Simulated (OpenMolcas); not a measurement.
# Fe⁴⁺ among point charges: CASSCF and CASPT2 levels and susceptibility, part 2 of 2

How does a field of 6 point charges split the states of Fe⁴⁺, and what χT follows?

OpenMolcas 26.06; ANO-RCC-VDZP, DKH2, active space 4 electrons in 5 orbitals (3d), orbitals: per spin and parity. Surroundings: 6 point charges of -2 e arranged as an octahedron (Oh), 2.12 Å from the ion. The steps go on from the part before.

## Step 7: CASPT2: IPEA 0.25, imaginary shift 0.1 (closed shells correlated: 3s 3p)

a.inp

```
>>> COPY JOB001 $Project.JobIph
&CASPT2
Multistate=5 1 2 3 4 5
NoMult
Frozen=2 3
IPEA=0.25
Imaginary=0.1
MaxIter=60
WThr=0.0 0.3 0.05
PrWF=0.5
NoMix
>>> COPY JOB002 $Project.JobIph
&CASPT2
Multistate=45 1 2 3 4 5 6 7 8 9 10 11 12 13 14 15 16 17 18 19 20 21 22
23 24 25 26 27 28 29 30 31 32 33 34 35 36 37 38 39 40 41 42 43 44 45
NoMult
Frozen=2 3
IPEA=0.25
Imaginary=0.1
MaxIter=60
WThr=0.0 0.3 0.05
PrWF=0.5
NoMix
>>> COPY JOB003 $Project.JobIph
&CASPT2
Multistate=50 1 2 3 4 5 6 7 8 9 10 11 12 13 14 15 16 17 18 19 20 21 22
23 24 25 26 27 28 29 30 31 32 33 34 35 36 37 38 39 40 41 42 43 44 45 46
47 48 49 50
NoMult
Frozen=2 3
IPEA=0.25
Imaginary=0.1
MaxIter=60
WThr=0.0 0.3 0.05
PrWF=0.5
NoMix
```

The program printed:

```text
Orbital specifications:
      -----------------------

      Symmetry species                           1   2
                                                ag  au
      Frozen orbitals                            2   3
      Inactive orbitals                          1   3
      Active orbitals                            5   0
      Secondary orbitals                         7  13
      Deleted orbitals                           0   0
      Number of basis functions                 15  19
Type of calculation                        SS-CASPT2
      Fock operator                              state-specific
      IPEA shift                                 0.25
      Real shift                                 0.00
      Imaginary shift                            0.10
      The input orbitals will be transformed to quasi-canonical
Reference energy:       -1279.4852674419
      E2 (Non-variational):      -0.2298138866
      Shift correction:          -0.0000477673
      E2 (Variational):          -0.2298616538
      Total energy:           -1279.7151290958
      Residual norm:              0.0000002363
      Reference weight:           0.96927
      Contributions to the CASPT2 correlation energy
      Active & Virtual Only:         -0.0247890173
      One Inactive Excited:          -0.1141525685
      Two Inactive Excited:          -0.0908723008
Reference energy:       -1279.4852674419
      E2 (Non-variational):      -0.2297837185
      Shift correction:          -0.0000477240
      E2 (Variational):          -0.2298314425
      Total energy:           -1279.7150988844
      Residual norm:              0.0000002357
      Reference weight:           0.96928
      Contributions to the CASPT2 correlation energy
      Active & Virtual Only:         -0.0247891418
      One Inactive Excited:          -0.1141214531
      Two Inactive Excited:          -0.0908731237
::    CASPT2 Root  1     Total energy:  -1279.71512910
::    CASPT2 Root  2     Total energy:  -1279.71509888
::    CASPT2 Root  3     Total energy:  -1279.70742142
::    CASPT2 Root  4     Total energy:  -1279.70742142
::    CASPT2 Root  5     Total energy:  -1279.70741832
Orbital specifications:
      -----------------------

      Symmetry species                           1   2
                                                ag  au
      Frozen orbitals                            2   3
      Inactive orbitals                          1   3
      Active orbitals                            5   0
      Secondary orbitals                         7  13
      Deleted orbitals                           0   0
      Number of basis functions                 15  19
Type of calculation                        SS-CASPT2
      Fock operator                              state-specific
      IPEA shift                                 0.25
      Real shift                                 0.00
      Imaginary shift                            0.10
      The input orbitals will be transformed to quasi-canonical
Reference energy:       -1279.3652094663
      E2 (Non-variational):      -0.2309440919
      Shift correction:          -0.0000507752
      E2 (Variational):          -0.2309948671
      Total energy:           -1279.5962043334
      Residual norm:              0.0000000996
      Reference weight:           0.96886
      Contributions to the CASPT2 correlation energy
      Active & Virtual Only:         -0.0236787908
      One Inactive Excited:          -0.1213757768
      Two Inactive Excited:          -0.0858895243
Reference energy:       -1279.3652094663
      E2 (Non-variational):      -0.2309426527
      Shift correction:          -0.0000507735
      E2 (Variational):          -0.2309934262
      Total energy:           -1279.5962028924
      Residual norm:              0.0000000997
      Reference weight:           0.96886
      Contributions to the CASPT2 correlation energy
      Active & Virtual Only:         -0.0236815086
      One Inactive Excited:          -0.1213718778
      Two Inactive Excited:          -0.0858892663
::    CASPT2 Root  1     Total energy:  -1279.59620433
::    CASPT2 Root  2     Total energy:  -1279.59620289
::    CASPT2 Root  3     Total energy:  -1279.59616033
::    CASPT2 Root  4     Total energy:  -1279.59440727
::    CASPT2 Root  5     Total energy:  -1279.59462551
::    CASPT2 Root  6     Total energy:  -1279.59085935
::    CASPT2 Root  7     Total energy:  -1279.59087967
::    CASPT2 Root  8     Total energy:  -1279.59081704
::    CASPT2 Root  9     Total energy:  -1279.59124883
::    CASPT2 Root 10     Total energy:  -1279.59130477
::    CASPT2 Root 11     Total energy:  -1279.59130622
::    CASPT2 Root 12     Total energy:  -1279.59017748
::    CASPT2 Root 13     Total energy:  -1279.59017808
::    CASPT2 Root 14     Total energy:  -1279.59017086
::    CASPT2 Root 15     Total energy:  -1279.58727289
::    CASPT2 Root 16     Total energy:  -1279.58332749
::    CASPT2 Root 17     Total energy:  -1279.58333033
::    CASPT2 Root 18     Total energy:  -1279.58332241
::    CASPT2 Root 19     Total energy:  -1279.57490500
::    CASPT2 Root 20     Total energy:  -1279.57471936
::    CASPT2 Root 21     Total energy:  -1279.57429006
::    CASPT2 Root 22     Total energy:  -1279.57341211
::    CASPT2 Root 23     Total energy:  -1279.56966104
::    CASPT2 Root 24     Total energy:  -1279.56966560
::    CASPT2 Root 25     Total energy:  -1279.56966198
::    CASPT2 Root 26     Total energy:  -1279.56887044
::    CASPT2 Root 27     Total energy:  -1279.56873756
::    CASPT2 Root 28     Total energy:  -1279.56249979
::    CASPT2 Root 29     Total energy:  -1279.56254269
::    CASPT2 Root 30     Total energy:  -1279.56254369
Orbital specifications:
      -----------------------

      Symmetry species                           1   2
                                                ag  au
      Frozen orbitals                            2   3
      Inactive orbitals                          1   3
      Active orbitals                            5   0
      Secondary orbitals                         7  13
      Deleted orbitals                           0   0
      Number of basis functions                 15  19
Type of calculation                        SS-CASPT2
      Fock operator                              state-specific
      IPEA shift                                 0.25
      Real shift                                 0.00
      Imaginary shift                            0.10
      The input orbitals will be transformed to quasi-canonical
Reference energy:       -1279.3053096052
      E2 (Non-variational):      -0.2320685548
      Shift correction:          -0.0000507798
      E2 (Variational):          -0.2321193346
      Total energy:           -1279.5374289398
      Residual norm:              0.0000000665
      Reference weight:           0.96870
      Contributions to the CASPT2 correlation energy
      Active & Virtual Only:         -0.0222418636
      One Inactive Excited:          -0.1274504905
      Two Inactive Excited:          -0.0823762007
Reference energy:       -1279.3053096052
      E2 (Non-variational):      -0.2322131870
      Shift correction:          -0.0000509224
      E2 (Variational):          -0.2322641094
      Total energy:           -1279.5375737146
      Residual norm:              0.0000000649
      Reference weight:           0.96865
      Contributions to the CASPT2 correlation energy
      Active & Virtual Only:         -0.0222641164
      One Inactive Excited:          -0.1275297125
      Two Inactive Excited:          -0.0824193581
::    CASPT2 Root  1     Total energy:  -1279.53742894
::    CASPT2 Root  2     Total energy:  -1279.53757371
::    CASPT2 Root  3     Total energy:  -1279.53696119
::    CASPT2 Root  4     Total energy:  -1279.53722719
::    CASPT2 Root  5     Total energy:  -1279.53732700
::    CASPT2 Root  6     Total energy:  -1279.53541462
::    CASPT2 Root  7     Total energy:  -1279.53671280
::    CASPT2 Root  8     Total energy:  -1279.53673195
::    CASPT2 Root  9     Total energy:  -1279.53671578
::    CASPT2 Root 10     Total energy:  -1279.53530231
::    CASPT2 Root 11     Total energy:  -1279.53392467
::    CASPT2 Root 12     Total energy:  -1279.53383623
::    CASPT2 Root 13     Total energy:  -1279.53431715
::    CASPT2 Root 14     Total energy:  -1279.53485532
::    CASPT2 Root 15     Total energy:  -1279.53490676
::    CASPT2 Root 16     Total energy:  -1279.53481730
::    CASPT2 Root 17     Total energy:  -1279.53294497
::    CASPT2 Root 18     Total energy:  -1279.53285224
::    CASPT2 Root 19     Total energy:  -1279.52315259
::    CASPT2 Root 20     Total energy:  -1279.52389147
::    CASPT2 Root 21     Total energy:  -1279.52395231
::    CASPT2 Root 22     Total energy:  -1279.52083117
::    CASPT2 Root 23     Total energy:  -1279.51969473
::    CASPT2 Root 24     Total energy:  -1279.49416802
::    CASPT2 Root 25     Total energy:  -1279.49426092
::    CASPT2 Root 26     Total energy:  -1279.48440538
::    CASPT2 Root 27     Total energy:  -1279.48449230
::    CASPT2 Root 28     Total energy:  -1279.48446873
::    CASPT2 Root 29     Total energy:  -1279.45837692
::    CASPT2 Root 30     Total energy:  -1279.45849614
```

This run: 7.2 s of run time, 1 thread, shared host.

SS-CASPT2: lowest energy less the reference's lowest, -0.2298 hartree; reference weights 0.957 to 0.969.

States without spin-orbit coupling:

| state | degeneracy | E (cm-1) | free-ion L (%) |
| --- | --- | --- | --- |
| 5E | 2 | 0 | D (100) |
| 5T2 | 3 | 1689 | D (100) |
| 3T1 | 3 | 26101 | H (92) |
| 3E | 2 | 26468 | H (100) |
| 3T1 | 3 | 27177 | H (87) |
| 3T2 | 3 | 27272 | H (95) |
| 3T1 | 3 | 27421 | P (62) |
| 3A2 | 1 | 28058 | F (100) |
| 3T2 | 3 | 28924 | F (92) |
| 3T1 | 3 | 30831 | F (73) |
| 3A1 | 1 | 31100 | G (100) |
| 3T1 | 3 | 31923 | G (94) |
| 3E | 2 | 32111 | G (99) |
| 3T2 | 3 | 33489 | G (97) |
| 3E | 2 | 38684 | D (100) |
| 1E | 2 | 38981 | I (95) |
| 1T2 | 3 | 39054 | I (90) |
| 1T2 | 3 | 39153 | I (69) |
| 1A2 | 1 | 39439 | I (100) |
| 1A1 | 1 | 39464 | I (75) |
| 1T2 | 3 | 39561 | G (59) |
| 3T2 | 3 | 39621 | D (100) |
| 1T1 | 3 | 39744 | I (80) |
| 1E | 2 | 39992 | G (96) |

With spin-orbit coupling:

```
E (cm-1)  Degeneracy  Label  2S+1
       0           1     A1     5
      86           3     T1     5
     180           2      E     5
     240           3     T2     5
     310           1     A2     5
    1750           3     T2     5
    1830           3     T1     5
    1970           1     A1     5
    2200           3     T1     5
    2240           2      E     5
    2420           3     T2     5
   26070           1     A1     3
   26120           3     T2     3
   26220           2      E     3
   26420           3     T1     3
   26670           3     T1     3
   26730           1     A1     3
   26770           3     T2     3
   27010           3     T1     3
   27240           2      E     3
   27240           1     A1     3
   27280           3     T1     3
   27540           3     T1     3
   27570           3     T2     3
```

Powder χT (cm³ K/mol): 0.05 at 2 K, 0.12 at 5 K, 0.24 at 10 K, 0.48 at 20 K, 1.08 at 50 K, 1.58 at 100 K, 1.83 at 150 K, 1.98 at 200 K, 2.07 at 250 K, 2.15 at 300 K.

## Step 8: The methods side by side

A. CASSCF
B. SS-CASPT2, IPEA 0.25, imaginary shift 0.1 (closed shells correlated: 3s 3p)

| method | ground state | first state of that spin (cm-1) | first gap with spin-orbit (cm-1) | χT at 300 K |
| --- | --- | --- | --- | --- |
| A | 5E | 5T2 1593 | 88.5 | 2.11 |
| B | 5E | 5T2 1689 | 86.2 | 2.15 |

## Step 9: Outcome

This closing draws on all 2 parts.

| quantity | value |
| --- | --- |
| method | SS-CASPT2, IPEA 0.25, imaginary shift 0.1 (closed shells correlated: 3s 3p) |
| spin-free ground state | 5E, 2-fold in its orbital part |
| first state of the same spin within the active space | 5T2 at 1690 cm⁻¹ |
| lowest level | 1-fold A1 |
| next level | 86.2 cm⁻¹ |
| χT at 300 K | 2.15 cm³ K/mol |
| effective moment at 300 K | 4.14 μB |

Cost by method:

```
                                              method  time of its own steps  time with the reference
                                           A. CASSCF                   31 s                     31 s
B. SS-CASPT2, IPEA 0.25, imaginary shift 0.1, +3s 3p                  7.2 s                     38 s
```

Times are of one thread on a shared host.

What this shows: The spin-free ground state (5E) comes to 100 % from free-ion D terms and keeps the highest spin of the shell. χT at 300 K is 2.15, against 3.01 cm³ K/mol for the spin alone, so spin-orbit coupling lowers it. An active space of the d shell alone favours high spin; real ions in strong fields can be low spin. CASPT2 does not keep the components of a term degenerate, and the means are used. An orbital doublet at a regular site is open to a Jahn-Teller distortion, which this geometry leaves out. The field of point charges can differ much from that of real complexes. With metal d orbitals alone active, the gaps between spin states are rough; where two lie within a few thousand cm-1, their order is open. Point charges carry no covalency, so the field is a model and not that of real ligands.

Cost: of two timed runs behind this, the shorter took 7.2 s of wall time and the longer 31 s, on one thread (processor not recorded).
